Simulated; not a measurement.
# Mg: stress in a strained cell

Aim: deform Mg (equal xx and yy strain of +2 %) and compute stress, forces and field gradients with LAPW, PAW and all-electron datasets made for the crystal.

Program: an electronic-structure code. Level of theory: DFT PBEsol, scalar-relativistic. These are calculated values, not measurements.

## Step 1: The starting structure

The structure is cubic, space group Im-3m (No. 229). The conventional cell has a = 2.953 Å, b = 2.953 Å, c = 2.953 Å, α = 90.00°, β = 90.00°, γ = 90.00°. Around Mg (site symmetry m-3m) lie 8 Mg at 2.56 Å.

As a file:

```xyz
1
Lattice="-1.4765 1.4765 1.4765 1.4765 -1.4765 1.4765 1.4765 1.4765 -1.4765" Properties=species:S:1:pos:R:3 pbc="T T T"
Mg    0.0000    0.0000    0.0000
```

## Step 2: After the deformation

Space group Im-3m before, I4/mmm after.

## Step 3: All-electron LAPW

input.yaml

```yaml
crystal:
  lattice:
    - [-1.50603, 1.50603, 1.4765]
    - [1.50603, -1.50603, 1.4765]
    - [1.50603, 1.50603, -1.4765]
  atoms:
    - { symbol: Mg, position: [0.0, 0.0, 0.0] }
kpoints:
  mp_grid: { grid: [16, 16, 16] }
  band_path:
    path:
      - [0.0, 0.0, 0.0]
      - [0.0, 0.0, 0.5]
      - [-0.5, 0.5, 0.5]
      - [0.0, 0.0, 0.0]
      - [0.4902921953, 0.4902921953, -0.4902921953]
      - [-0.4902921953, 0.5097078047, 0.4902921953]
      - [-0.5, 0.5, 0.5]
      - [0.0, 0.0, 0.5]
      - [0.25, 0.25, 0.25]
    npoints: 5
scf:
  occupations: { method: fermi_dirac, width: 0.05 }
hamiltonian:
  xc: pbesol
  pseudopotentials: { kind: all_electron, lapw: { basis_error: 0.00025 } }
output:
  forces: true
  stress: true
  eigenvalues: true
```

On the command line:

```console
> dft run input.yaml --threads 1 --pin off --max-ram 3072MiB --backend cpu --events-out ev --progress --plain --runs-dir out
```

The program printed, shortened:

```text
LAPW: plane waves up to 7.769 Å⁻¹, error target 2.5e-4 eV per atom; small_component_spin mean_spin; Mg in spheres of 1.296 Å, 10 of its electrons in bands, Dirac shells []
[...]
Pseudopotentials: kind: all_electron
Pseudopotential: Mg, LAPW, valence charge 10, Koelling and Harmon's equation, gaussian nucleus
Functional definition: PBEsol
[...]
Crystal: 1 atoms, lattice volume = 13.396 Å³
Basis set: ecut = 229.97524023595355 eV, 87 PW (Γ), exchange–correlation at level 2
Bands: 9, of which v1, the nominal top of the filled ones, is band 5 counted from 1 (4 counted from 0)
Symmetry: 16 space group operations
Space group: I4/mmm (ITA 139), of the structure as read, at distance tolerance 2.4e-5 Å
k-points: 349 of 4096
[...]
SCF iter   1: F=—  HF=-5438.676698 eV  |F-HF|=—  |Δ(HF+E_count)|=         —  Δρ=1.37e-2  dr2=1.62e-2  ethr=1.62e-4  ⟨swp⟩=3.4  Hψ=25149  notcnv=0
[...]
SCF iter   5: F=-5438.659697 eV  HF=-5438.659697 eV  |F-HF|=2.63e-9  |Δ(HF+E_count)|=   3.12e-7  Δρ=1.91e-6  dr2=2.42e-10  ethr=4.67e-10  ⟨swp⟩=2.2  Hψ=8025  notcnv=0
[...]
NSCF: frozen V_eff on 41 k-points
SCF converged after 5 iterations
Free energy (F): -5438.659697 eV
[...]
E sigma→0 (E₀):  -5438.658546 eV
Entropy (-TS):   -0.002302 eV (-2.302 meV/atom)
Fermi energy:    10.855604 eV
[...]
--- Forces (eV/Å), atoms counted from 1 ---
  atom   1  Mg     0.00000000     0.00000000    -0.00000000
[...]
--- Stress (GPa, compression-positive) ---
       51.310472       0.000000       0.000000
        0.000000      51.310472      -0.000000
        0.000000      -0.000000      52.595468
  P = ⅓ Tr σ = 51.7388 GPa (517.388 kbar)
--- Band table (eV; the first three rows and the last of 349) ---
  k-point 0: bands = ["-64.4153", "-31.2415", "-31.2415", "-31.2397", "1.2539", "27.5455", "28.1131", "28.1131", "30.3292"]
[...]
```

Run time: 13 s. Hardware: 1 thread of Arm Neoverse V1, shared host; peak memory 0.34 GiB.

Read from it: pressure 51.74 GPa; no gap.

## Step 4: PAW with frozen cores

input.yaml

```yaml
crystal:
  lattice:
    - [-1.50603, 1.50603, 1.4765]
    - [1.50603, -1.50603, 1.4765]
    - [1.50603, 1.50603, -1.4765]
  atoms:
    - { symbol: Mg, position: [0.0, 0.0, 0.0] }
kpoints:
  mp_grid: { grid: [16, 16, 16] }
scf:
  occupations: { method: fermi_dirac, width: 0.05 }
hamiltonian:
  xc: pbesol
  pseudopotentials: { kind: paw }
output:
  forces: true
  stress: true
  eigenvalues: true
  efg: { contact_densities: true }
```

On the command line:

```console
> dft run input.yaml --threads 1 --pin off --max-ram 3072MiB --backend cpu --events-out ev --progress --plain --runs-dir out
```

The program printed, shortened:

```text
[...]
Pseudopotentials: kind: paw
Pseudopotential: Mg, paw, valence charge 10, recommended cutoff 420 eV (normal)
[... 1 set-up line as earlier in the session ...]
[...]
Crystal: 1 atoms, lattice volume = 13.396 Å³
Basis set: ecut = 420 eV, 249 PW (Γ), exchange–correlation on 36×36×36 points (8 copies of the dense FFT grid, shifted against one another)
Bands: 9, of which v1, the nominal top of the filled ones, is band 5 counted from 1 (4 counted from 0)
[... 2 set-up lines as earlier in the session ...]
k-points: 349 of 4096
[...]
SCF iter   1: F=—  HF=-1911.063967 eV  |F-HF|=—  |Δ(HF+E_count)|=         —  Δρ=3.19e-3  dr2=4.26e-4  ethr=1.77e-3  ⟨swp⟩=5.2  Hψ=21778  notcnv=0
[...]
SCF iter   6: F=-1911.063188 eV  HF=-1911.063188 eV  |F-HF|=2.27e-13  |Δ(HF+E_count)|=  1.89e-10  Δρ=1.15e-7  dr2=6.05e-13  ethr=1.00e-12  ⟨swp⟩=1.3  Hψ=9194  notcnv=0
[...]
SCF converged after 6 iterations
Free energy (F): -1911.063188 eV
[...]
E sigma→0 (E₀):  -1911.062035 eV
Entropy (-TS):   -0.002305 eV (-2.305 meV/atom)
Fermi energy:    11.303912 eV
[...]
--- Forces (eV/Å), atoms counted from 1 ---
  atom   1  Mg     0.00000000     0.00000000     0.00000000
[...]
--- Stress (GPa, compression-positive) ---
       51.319022       0.000000       0.000000
        0.000000      51.319022      -0.000000
        0.000000       0.000000      52.603614
  P = ⅓ Tr σ = 51.7472 GPa (517.472 kbar)
--- PAW observables at the nuclei: V_zz in 10²¹ V/m², potentials from the cell's mean, atoms counted from 1 ---
  atom   1  Mg V_zz =    -0.114268   η = 0.0000   by run symmetry: allowed
            electrostatic potential = -1104.859997 V   contact ρ = 7767.942327 e/Å³
--- Band table (eV; the first three rows and the last of 349) ---
  k-point 0: bands = ["-63.9200", "-30.7372", "-30.7372", "-30.7353", "1.7009", "28.0309", "28.5999", "28.5999", "30.8057"]
[...]
```

Wall time 3.2 s (1 thread of Arm Neoverse V1, shared host); peak memory 0.3 GiB.

In short: pressure 51.75 GPa; no gap; Vzz Mg -0.11 (η = 0.00) (10²¹ V/m²).

## Step 5: All-electron PAW on datasets made for the crystal

Changes to input.yaml since step 4:

```diff
@@ -13,3 +13,3 @@
   xc: pbesol
-  pseudopotentials: { kind: paw }
+  pseudopotentials: { kind: all_electron, datasets: crystal }
 output:
```

On the command line:

```console
> dft run input.yaml --threads 1 --pin off --max-ram 3072MiB --backend cpu --events-out ev --progress --plain --runs-dir out
```

The program printed, shortened:

```text
[...]
[... 1 set-up line as earlier in the session ...]
Pseudopotential: Mg, paw, valence charge 10, recommended cutoff 160 eV (normal), Koelling and Harmon's equation, gaussian nucleus
[... 1 set-up line as earlier in the session ...]
[...]
Crystal: 1 atoms, lattice volume = 13.396 Å³
Basis set: ecut = 160 eV, 55 PW (Γ), exchange–correlation on 24×24×24 points (8 copies of the dense FFT grid, shifted against one another)
Bands: 5, of which v1, the nominal top of the filled ones, is band 1 counted from 1 (0 counted from 0)
[... 2 set-up lines as earlier in the session ...]
k-points: 349 of 4096
[...]
SCF iter   1: F=—  HF=-5438.648553 eV  |F-HF|=—  |Δ(HF+E_count)|=         —  Δρ=2.01e-2  dr2=5.48e-2  ethr=2.67e-3  ⟨swp⟩=3.1  Hψ=10950  notcnv=0
[...]
Fermi energy:    10.855629 eV
[...]
  The terms above E_closure are by the made datasets' own strengths, without shells solved beside the bands.
--- Forces (eV/Å), atoms counted from 1 ---
  atom   1  Mg    -0.00000000    -0.00000000     0.00000000
[...]
--- Stress (GPa, compression-positive) ---
       51.310751       0.000000       0.000000
        0.000000      51.310751       0.000000
        0.000000       0.000000      52.595381
  P = ⅓ Tr σ = 51.7390 GPa (517.390 kbar)
  It holds what live shells' own plane waves past their cutoff add
--- PAW observables at the nuclei: V_zz in 10²¹ V/m², potentials from the cell's mean, atoms counted from 1 ---
  atom   1  Mg V_zz =    -0.119482   η = 0.0000   by run symmetry: allowed
            electrostatic potential = -1103.744379 V   contact ρ = 7772.186138 e/Å³
--- Band table (eV; the first three rows and the last of 349) ---
  k-point 0: bands = ["1.2539", "27.5458", "28.1134"]
[...]
```

It took 5 s on 1 thread of Arm Neoverse V1, shared host; peak memory 0.29 GiB.

This run gives: pressure 51.74 GPa; no gap; Vzz Mg -0.12 (η = 0.00) (10²¹ V/m²).

## Step 6: Stress and forces compared

Stress (GPa, compression positive):

```
          method     xx     yy     zz    yz    xz    xy
            LAPW  51.31  51.31  52.60  0.00  0.00  0.00
             PAW  51.32  51.32  52.60  0.00  0.00  0.00
crystal datasets  51.31  51.31  52.60  0.00  0.00  0.00
```

| method | pressure (GPa) | Vzz Mg (10²¹ V/m²) | SCF cycles, all passes |
| --- | --- | --- | --- |
| LAPW | 51.74 | – | 5 |
| PAW | 51.75 | -0.11 | 6 |
| crystal datasets | 51.74 | -0.12 | 6 |

## Step 7: Results

| quantity | value |
| --- | --- |
| pressure | LAPW 51.74, PAW 51.75, crystal datasets 51.74 GPa |
| largest shear or deviatoric stress (LAPW) | 0.86 GPa |

What this shows: The largest part of the stress beyond the pressure is 0.86 GPa in size, in the zz component. No run of the undeformed cell stands beside it, so the pressure holds what the given cell had before the change. PAW: stress within 0.01 GPa of LAPW. Crystal datasets: stress within 0.01 GPa of LAPW.
